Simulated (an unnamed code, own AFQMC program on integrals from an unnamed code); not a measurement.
**The oxygen atom (triplet): quantum Monte Carlo beside coupled cluster, cc-pVTZ**

How near does AFQMC come to the top of the ladder for the oxygen atom (triplet)?

The runs use the unnamed code, Gaussian basis, and an in-house AFQMC program on its integrals; all values are calculated; cc-pVTZ, frozen cores.

To be run: Full CI; PBE (unrestricted); r2SCAN (unrestricted); PBE0 (unrestricted); B3LYP (unrestricted); wB97M-V (unrestricted); B2PLYP (unrestricted); CCSD(T) on UHF; Full CI; Full CI (quintet); CCSDT(Q) on UHF; CCSDTQ on UHF; Phaseless AFQMC, CISD trial on UHF; Phaseless AFQMC, single-determinant trial on UHF; Free-projection AFQMC, CISD trial on UHF.

### 1 The atom

A free atom, in its lowest state of this spin that the program finds.

1 atom, charge 0, spin multiplicity 3.

### 2 Full CI

The input, in.yaml:

```yaml
crystal:
  periodic: [false, false, false]
  atoms:
    - {symbol: O, position_ang: [0.000000, 0.000000, 0.000000]}
basis:
  gaussian: {orbitals: cc-pVTZ}
magnetization: {spin_polarized: false, initial_magnetization: 2}
correlation: {method: fci, electrons: outside_noble_gas}
```

Run with:

```console
dft run in.yaml --threads 1 --pin off --events-out ev --progress --plain --max-ram 15360MiB --backend cuda --devices 0, --max-vram 18GiB
```

Standard output:

```text
Functional definition: HF
  name "HF"
  cite "Fock, Z. Phys. 61, 126 (1930) doi:10.1007/BF01340294"
  parent pbe
  exchange = exact_x
  correlation = 0
287 factors; integrals over basis functions are off by at most 3.7e-8 eV
mean field evaluation 1: about -2035.1674 eV, gradient 9.8e0 eV
mean field evaluation 2: about -2035.1674 eV, gradient 9.8e0 eV
mean field evaluation 4: about -2035.5637 eV, gradient 8.6e-1 eV
mean field evaluation 8: about -2035.5653 eV, gradient 1.5e-4 eV
mean field evaluation 16: about -2035.5653 eV, gradient 3.3e-7 eV
mean field -2035.56528375 eV, -74.8056444220 hartree, gradient 1.4e-6 eV, S^2 2.000000; 3 other end points of the search recorded, 0 dependent functions left out
mean field evaluation 32: about -2035.4368 eV, gradient 8.6e0 eV
1 core orbitals not correlated: weight in the atoms' cores, before any rotation towards them, 1.000 or more for the frozen orbitals, at most 0.000 for the correlated occupied ones
reference -2035.56528375 eV, -74.8056444220 hartree; 4, 2 occupied and 25, 27 virtual orbitals, 287 factors
state -2040.15106189 eV, -74.9741686603 hartree
Total energy: -2040.15106189 eV, -74.9741686603 hartree
```

It took 14 s on 1 × NVIDIA H100 80GB HBM3 with 1 thread of AMD EPYC 7R13 (Zen 3), shared host.

From the report: 1,669,116 determinants, symmetry B3g.

### 3 PBE (unrestricted)

The input, in.yaml:

```yaml
crystal:
  periodic: [false, false, false]
  atoms:
    - {symbol: O, position_ang: [0.000000, 0.000000, 0.000000]}
basis:
  gaussian: {orbitals: cc-pVTZ}
magnetization: {spin_polarized: true, initial_magnetization: 2}
hamiltonian: {xc: {name: PBE}}
output: {orbitals: {seedname: orbitals}}
```

Run with:

```console
dft run in.yaml --threads 1 --pin off --events-out ev --progress --plain --max-ram 5120MiB --backend cpu
```

Standard output:

```text
Functional definition: PBE
  name "PBE"
  cite "Perdew, Burke & Ernzerhof, Phys. Rev. Lett. 77, 3865 (1996) doi:10.1103/PhysRevLett.77.3865"
  parent pbe
  parameter kappa = 0.804
  parameter beta = 0.06672455060314922
  exchange = pbe_x(kappa = kappa, mu = beta*pi^2/3)
  correlation = pbe_c(beta = beta)
167 factors; their error is unknown
mean field evaluation 1: about -2040.7162 eV, gradient 9.8e0 eV
mean field evaluation 2: about -2040.7601 eV, gradient 8.6e0 eV
mean field evaluation 4: about -2040.9922 eV, gradient 2.8e-2 eV
mean field evaluation 8: about -2040.9876 eV, gradient 2.6e-4 eV
mean field evaluation 16: about -2040.9876 eV, gradient 2.9e-6 eV
mean field -2040.98755499 eV, -75.0049092150 hartree, gradient 1.2e-5 eV, S^2 2.002430; 2 other end points of the search recorded, 0 dependent functions left out
reference -2040.98756596 eV, -75.0049096178 hartree; 5, 3 occupied and 25, 27 virtual orbitals, 167 factors
Total energy: -2040.98756596 eV, -75.0049096178 hartree
```

Wall time 0.57 s (1 thread of AMD EPYC 7R13 (Zen 3), shared host).

From the report: ⟨S²⟩ of the determinant 2.002 (pure triplet: 2.00).

### 4 r2SCAN (unrestricted)

in.yaml: that of step 3 with these lines changed.

```diff
@@ -7,3 +7,2 @@
 magnetization: {spin_polarized: true, initial_magnetization: 2}
-hamiltonian: {xc: {name: PBE}}
-output: {orbitals: {seedname: orbitals}}
+hamiltonian: {xc: {name: r2SCAN}}
```

Launched as before.

Standard output:

```text
Functional definition: r2SCAN
  name "r2SCAN"
  cite "Furness, Kaplan, Ning, Perdew & Sun, J. Phys. Chem. Lett. 11, 8208 (2020) doi:10.1021/acs.jpclett.0c02405"
  cite "Furness, Kaplan, Ning, Perdew & Sun, J. Phys. Chem. Lett. 11, 9248 (2020) doi:10.1021/acs.jpclett.0c03077"
  parent r2scan
  parameter k0 = 0.174
  parameter k1 = 0.065
  parameter a1 = 4.9479
  exchange = r2scan_x(k0 = k0, k1 = k1, a1 = a1)
  correlation = r2scan_c
167 factors; their error is unknown
mean field evaluation 1: about -2042.1182 eV, gradient 9.2e0 eV
mean field evaluation 2: about -2042.2453 eV, gradient 5.7e0 eV
mean field evaluation 4: about -2042.3430 eV, gradient 3.9e-2 eV
mean field evaluation 8: about -2042.3402 eV, gradient 1.7e-3 eV
mean field -2042.34022928 eV, -75.0546190782 hartree, gradient 5.0e-5 eV, S^2 2.004340; 0 other end points of the search recorded, 0 dependent functions left out
reference -2042.34023160 eV, -75.0546191633 hartree; 5, 3 occupied and 25, 27 virtual orbitals, 167 factors
Total energy: -2042.34023160 eV, -75.0546191633 hartree
```

It took 0.7 s on 1 thread of AMD EPYC 7R13 (Zen 3), shared host.

From the report: ⟨S²⟩ of the determinant 2.004 (pure triplet: 2.00).

### 5 PBE0 (unrestricted)

in.yaml: that of step 4 with these lines changed.

```diff
@@ -7,2 +7,3 @@
 magnetization: {spin_polarized: true, initial_magnetization: 2}
-hamiltonian: {xc: {name: r2SCAN}}
+hamiltonian: {xc: {name: PBE0}}
+output: {orbitals: {seedname: orbitals}}
```

Same command.

Standard output:

```text
Functional definition: PBE0
  name "PBE0"
  cite "Adamo & Barone, J. Chem. Phys. 110, 6158 (1999) doi:10.1063/1.478522"
  cite "Perdew, Burke & Ernzerhof, Phys. Rev. Lett. 77, 3865 (1996) doi:10.1103/PhysRevLett.77.3865"
  parent pbe
  parameter a = 0.25
  parameter kappa = 0.804
  parameter beta = 0.06672455060314922
  exchange = (1 - a)*pbe_x(kappa = kappa, mu = beta*pi^2/3) + a*exact_x
  correlation = pbe_c(beta = beta)
167 factors; their error is unknown
mean field evaluation 1: about -2041.0929 eV, gradient 7.5e0 eV
mean field evaluation 2: about -2041.2060 eV, gradient 3.4e0 eV
mean field evaluation 4: about -2041.2423 eV, gradient 4.8e-2 eV
mean field evaluation 8: about -2041.2422 eV, gradient 9.0e-4 eV
mean field -2041.24217143 eV, -75.0142661966 hartree, gradient 5.6e-5 eV, S^2 2.003065; 0 other end points of the search recorded, 0 dependent functions left out
reference -2041.24217974 eV, -75.0142665018 hartree; 5, 3 occupied and 25, 27 virtual orbitals, 167 factors
Total energy: -2041.24217974 eV, -75.0142665018 hartree
```

Run time: 0.26 s. Hardware: 1 thread of AMD EPYC 7R13 (Zen 3), shared host.

From the report: ⟨S²⟩ of the determinant 2.003 (pure triplet: 2.00).

### 6 B3LYP (unrestricted)

in.yaml: that of step 5 with these lines changed.

```diff
@@ -7,3 +7,2 @@
 magnetization: {spin_polarized: true, initial_magnetization: 2}
-hamiltonian: {xc: {name: PBE0}}
-output: {orbitals: {seedname: orbitals}}
+hamiltonian: {xc: {name: B3LYP}}
```

Same command.

Standard output:

```text
Functional definition: B3LYP
  name "B3LYP"
  cite "Stephens, Devlin, Chabalowski & Frisch, J. Phys. Chem. 98, 11623 (1994) doi:10.1021/j100096a001"
  cite "Becke, Phys. Rev. A 38, 3098 (1988) doi:10.1103/PhysRevA.38.3098"
  cite "Lee, Yang & Parr, Phys. Rev. B 37, 785 (1988) doi:10.1103/PhysRevB.37.785"
  cite "Vosko, Wilk & Nusair, Can. J. Phys. 58, 1200 (1980) doi:10.1139/p80-159"
  parameter a0 = 0.2
  parameter ax = 0.72
  parameter ac = 0.81
  exchange = (1 - a0 - ax)*slater_x + ax*b88_x + a0*exact_x
  correlation = (1 - ac)*vwn_rpa_c + ac*lyp_c
167 factors; their error is unknown
mean field evaluation 1: about -2043.1830 eV, gradient 8.1e0 eV
mean field evaluation 2: about -2043.2803 eV, gradient 4.9e0 eV
mean field evaluation 4: about -2043.3545 eV, gradient 4.0e-2 eV
mean field evaluation 8: about -2043.3535 eV, gradient 5.8e-4 eV
mean field -2043.35353686 eV, -75.0918574447 hartree, gradient 3.6e-5 eV, S^2 2.002942; 0 other end points of the search recorded, 0 dependent functions left out
reference -2043.35362943 eV, -75.0918608467 hartree; 5, 3 occupied and 25, 27 virtual orbitals, 167 factors
Total energy: -2043.35362943 eV, -75.0918608467 hartree
```

It took 0.3 s on 1 thread of AMD EPYC 7R13 (Zen 3), shared host.

From the report: ⟨S²⟩ of the determinant 2.003 (pure triplet: 2.00).

### 7 wB97M-V (unrestricted)

in.yaml: that of step 6 with these lines changed.

```diff
@@ -7,2 +7,3 @@
 magnetization: {spin_polarized: true, initial_magnetization: 2}
-hamiltonian: {xc: {name: B3LYP}}
+hamiltonian: {xc: {name: wB97M-V}}
+output: {orbitals: {seedname: orbitals}}
```

The command is unchanged.

Standard output, shortened:

```text
Functional definition: wB97M-V
  name "wB97M-V"
  cite "Mardirossian & Head-Gordon, J. Chem. Phys. 144, 214110 (2016) doi:10.1063/1.4952647"
  cite "Becke, J. Chem. Phys. 107, 8554 (1997) doi:10.1063/1.475007"
  cite "Vydrov & Van Voorhis, J. Chem. Phys. 133, 244103 (2010) doi:10.1063/1.3521275"
  # Of w^i u^j: cxij and so on, Table III.
[...]
  gx(w, u) = 1 - cx + cx01*u + cx10*w
  gss(w, u) = css00 + css04*u^4 + css10*w + css20*w^2 + css43*w^4*u^3
  gos(w, u) = cos00 + cos10*w + (cos20 + cos21*u)*w^2 + (cos60 + cos61*u)*w^6
[...]
      + integral(e_c_pw_mod_opposite_spin*gos(b97_w_opposite, b97_u_opposite)) + vv10(b, c)
167 factors; their error is unknown
27 factors; integrals over basis functions are off by at most 5.1e-5 eV
[...]
mean field -2042.82016642 eV, -75.0722564426 hartree, gradient 1.5e-5 eV, S^2 2.003298; 0 other end points of the search recorded, 0 dependent functions left out
reference -2042.82017636 eV, -75.0722568079 hartree; 5, 3 occupied and 25, 27 virtual orbitals, 167 factors
Total energy: -2042.82017636 eV, -75.0722568079 hartree
```

Run time: 0.66 s. Hardware: 1 thread of AMD EPYC 7R13 (Zen 3), shared host.

From the report: ⟨S²⟩ of the determinant 2.003 (pure triplet: 2.00).

### 8 B2PLYP (unrestricted)

The input, in.yaml:

```yaml
crystal:
  periodic: [false, false, false]
  atoms:
    - {symbol: O, position_ang: [0.000000, 0.000000, 0.000000]}
basis:
  gaussian: {orbitals: cc-pVTZ}
magnetization: {spin_polarized: true, initial_magnetization: 2}
hamiltonian: {xc: {name: B2PLYP}}
correlation: {electrons: outside_noble_gas}
```

Launched as before.

Standard output, shortened:

```text
Functional definition: B2PLYP
  name "B2PLYP"
  cite "Grimme, J. Chem. Phys. 124, 034108 (2006) doi:10.1063/1.2148954"
  cite "Becke, Phys. Rev. A 38, 3098 (1988) doi:10.1103/PhysRevA.38.3098"
  cite "Lee, Yang & Parr, Phys. Rev. B 37, 785 (1988) doi:10.1103/PhysRevB.37.785"
[...]
179 factors; integrals over basis functions are off by at most 2.0e-4 eV
[...]
mean field -2040.93632258 eV, -75.0030264587 hartree, gradient 1.4e-6 eV, S^2 2.004248; 0 other end points of the search recorded, 0 dependent functions left out
1 core orbitals not correlated: weight in the atoms' cores, before any rotation towards them, 1.000 or more for the frozen orbitals, at most 0.000 for the correlated occupied ones
reference -2040.93638251 eV, -75.0030286610 hartree; 4, 2 occupied and 25, 27 virtual orbitals, 179 factors
second order -4.53706742 eV of doubles, -0.00000000 eV of singles
Total energy: -2042.16139071 eV, -75.0480468821 hartree
```

Run time: 0.36 s. Hardware: 1 thread of AMD EPYC 7R13 (Zen 3), shared host.

From the report: ⟨S²⟩ of the determinant 2.004 (pure triplet: 2.00).

### 9 CCSD(T) on UHF

The input, in.yaml:

```yaml
crystal:
  periodic: [false, false, false]
  atoms:
    - {symbol: O, position_ang: [0.000000, 0.000000, 0.000000]}
basis:
  gaussian: {orbitals: cc-pVTZ}
magnetization: {spin_polarized: true, initial_magnetization: 2}
correlation: {method: ccsd_t, electrons: outside_noble_gas, hamiltonian_folder: ham}
```

Run with:

```console
dft run in.yaml --threads 1 --pin off --events-out ev --progress --plain --max-ram 15360MiB --backend cuda --devices 0, --max-vram 18GiB
```

Standard output, shortened:

```text
Functional definition: HF
  name "HF"
  cite "Fock, Z. Phys. 61, 126 (1930) doi:10.1007/BF01340294"
  parent pbe
[...]
179 factors; integrals over basis functions are off by at most 2.0e-4 eV
[...]
mean field -2035.73160406 eV, -74.8117565807 hartree, gradient 3.6e-6 eV, S^2 2.007200; 4 other end points of the search recorded, 0 dependent functions left out
1 core orbitals not correlated: weight in the atoms' cores, before any rotation towards them, 1.000 or more for the frozen orbitals, at most 0.000 for the correlated occupied ones
reference -2035.73160406 eV, -74.8117565807 hartree; 4, 2 occupied and 25, 27 virtual orbitals, 179 factors
second order -3.89518861 eV of doubles, -0.00000000 eV of singles
cycle   1  -4.23890498 eV  change   -3.4e-1 eV  update   2.6e-2
[...]
cycle   8  -4.33460370 eV  change   -1.6e-6 eV  update   1.3e-6
perturbative correction -0.07922453 eV, -0.0029114478 hartree
Total energy: -2040.14543229 eV, -74.9739617764 hartree
```

Wall time 3.2 s (1 × NVIDIA H100 80GB HBM3 with 1 thread of AMD EPYC 7R13 (Zen 3), shared host).

From the report: ⟨S²⟩ of the determinant 2.007 (pure triplet: 2.00); correlation -4.4138 eV; T1 0.005; largest double amplitude 0.05.

This run also writes the integrals to the folder ham.

### 10 Full CI

The input, in.yaml:

```yaml
hamiltonian:
  integrals:
    folder: ../ham
correlation: {method: fci}
```

The command is unchanged.

Standard output:

```text
Functional definition: HF
  name "HF"
  cite "Fock, Z. Phys. 61, 126 (1930) doi:10.1007/BF01340294"
  parent pbe
  exchange = exact_x
  correlation = 0
reference -2035.73160406 eV, -74.8117565807 hartree; 4, 2 occupied and 25, 27 virtual orbitals, 179 factors
state -2040.15470410 eV, -74.9743025092 hartree
Total energy: -2040.15470410 eV, -74.9743025092 hartree
```

Wall time 17 s (1 × NVIDIA H100 80GB HBM3 with 1 thread of AMD EPYC 7R13 (Zen 3), shared host).

From the report: 1,206,088 determinants.

### 11 Full CI (quintet)

The input, in.yaml:

```yaml
crystal:
  periodic: [false, false, false]
  atoms:
    - {symbol: O, position_ang: [0.000000, 0.000000, 0.000000]}
basis:
  gaussian: {orbitals: cc-pVTZ}
magnetization: {spin_polarized: false, initial_magnetization: 4}
correlation: {method: fci, electrons: outside_noble_gas}
```

The command is unchanged.

Standard output:

```text
Functional definition: HF
  name "HF"
  cite "Fock, Z. Phys. 61, 126 (1930) doi:10.1007/BF01340294"
  parent pbe
  exchange = exact_x
  correlation = 0
287 factors; integrals over basis functions are off by at most 3.7e-8 eV
mean field evaluation 1: about -2014.3337 eV, gradient 2.2e1 eV
mean field evaluation 2: about -2014.3764 eV, gradient 2.2e1 eV
mean field evaluation 4: about -2016.1191 eV, gradient 9.5e-1 eV
mean field evaluation 8: about -2016.1203 eV, gradient 1.8e-4 eV
mean field evaluation 16: about -2016.1203 eV, gradient 1.1e-6 eV
mean field evaluation 32: about -2016.1203 eV, gradient 1.3e-6 eV
mean field -2016.12027494 eV, -74.0910535287 hartree, gradient 1.3e-6 eV, S^2 6.000000; 3 other end points of the search recorded, 0 dependent functions left out
1 core orbitals not correlated: weight in the atoms' cores, before any rotation towards them, 1.000 or more for the frozen orbitals, at most 0.000 for the correlated occupied ones
reference -2016.12027494 eV, -74.0910535287 hartree; 5, 1 occupied and 24, 28 virtual orbitals, 287 factors
state -2019.72563195 eV, -74.2235479549 hartree
Total energy: -2019.72563195 eV, -74.2235479549 hartree
```

It took 17 s on 1 × NVIDIA H100 80GB HBM3 with 1 thread of AMD EPYC 7R13 (Zen 3), shared host.

From the report: 430,906 determinants, symmetry B3g.

### 12 CCSDT(Q) on UHF

The input, in.yaml:

```yaml
crystal:
  periodic: [false, false, false]
  atoms:
    - {symbol: O, position_ang: [0.000000, 0.000000, 0.000000]}
basis:
  gaussian: {orbitals: cc-pVTZ}
magnetization: {spin_polarized: true, initial_magnetization: 2}
correlation: {method: ccsdt_q, electrons: outside_noble_gas}
```

Launched as before.

Standard output, shortened:

```text
Functional definition: HF
  name "HF"
  cite "Fock, Z. Phys. 61, 126 (1930) doi:10.1007/BF01340294"
  parent pbe
[...]
287 factors; integrals over basis functions are off by at most 3.7e-8 eV
[...]
mean field -2035.73160510 eV, -74.8117566191 hartree, gradient 3.6e-6 eV, S^2 2.007200; 4 other end points of the search recorded, 0 dependent functions left out
1 core orbitals not correlated: weight in the atoms' cores, before any rotation towards them, 1.000 or more for the frozen orbitals, at most 0.000 for the correlated occupied ones
reference -2035.73160510 eV, -74.8117566191 hartree; 4, 2 occupied and 25, 27 virtual orbitals, 287 factors
second order -3.89519461 eV of doubles, -0.00000000 eV of singles
cycle   1  -4.23890700 eV  change   -3.4e-1 eV  update   3.1e-2
[...]
cycle  12  -4.42172020 eV  change    3.2e-7 eV  update   4.4e-8
perturbative correction -0.00138490 eV, -0.0000508940 hartree
Total energy: -2040.15471020 eV, -74.9743027333 hartree
```

Run time: 3.5 s. Hardware: 1 × NVIDIA H100 80GB HBM3 with 1 thread of AMD EPYC 7R13 (Zen 3), shared host.

From the report: ⟨S²⟩ of the determinant 2.007 (pure triplet: 2.00); correlation -4.4231 eV; T1 0.005; largest double amplitude 0.05.

### 13 CCSDTQ on UHF

in.yaml: that of step 12 with these lines changed.

```diff
@@ -7,2 +7,2 @@
 magnetization: {spin_polarized: true, initial_magnetization: 2}
-correlation: {method: ccsdt_q, electrons: outside_noble_gas}
+correlation: {method: ccsdtq, electrons: outside_noble_gas}
```

Launched as before.

Standard output, shortened:

```text
Functional definition: HF
  name "HF"
  cite "Fock, Z. Phys. 61, 126 (1930) doi:10.1007/BF01340294"
  parent pbe
[...]
287 factors; integrals over basis functions are off by at most 3.7e-8 eV
[...]
mean field -2035.73160510 eV, -74.8117566191 hartree, gradient 3.6e-6 eV, S^2 2.007200; 4 other end points of the search recorded, 0 dependent functions left out
1 core orbitals not correlated: weight in the atoms' cores, before any rotation towards them, 1.000 or more for the frozen orbitals, at most 0.000 for the correlated occupied ones
reference -2035.73160510 eV, -74.8117566191 hartree; 4, 2 occupied and 25, 27 virtual orbitals, 287 factors
second order -3.89519461 eV of doubles, -0.00000000 eV of singles
cycle   1  -4.23890700 eV  change   -3.4e-1 eV  update   3.1e-2
[...]
cycle  12  -4.42307797 eV  change    2.9e-7 eV  update   6.2e-8
Total energy: -2040.15468308 eV, -74.9743017365 hartree
```

Run time: 7 s. Hardware: 1 × NVIDIA H100 80GB HBM3 with 1 thread of AMD EPYC 7R13 (Zen 3), shared host.

From the report: ⟨S²⟩ of the determinant 2.007 (pure triplet: 2.00); correlation -4.4231 eV; T1 0.005; largest double amplitude 0.05.

(Continued in part 2 of 2.)
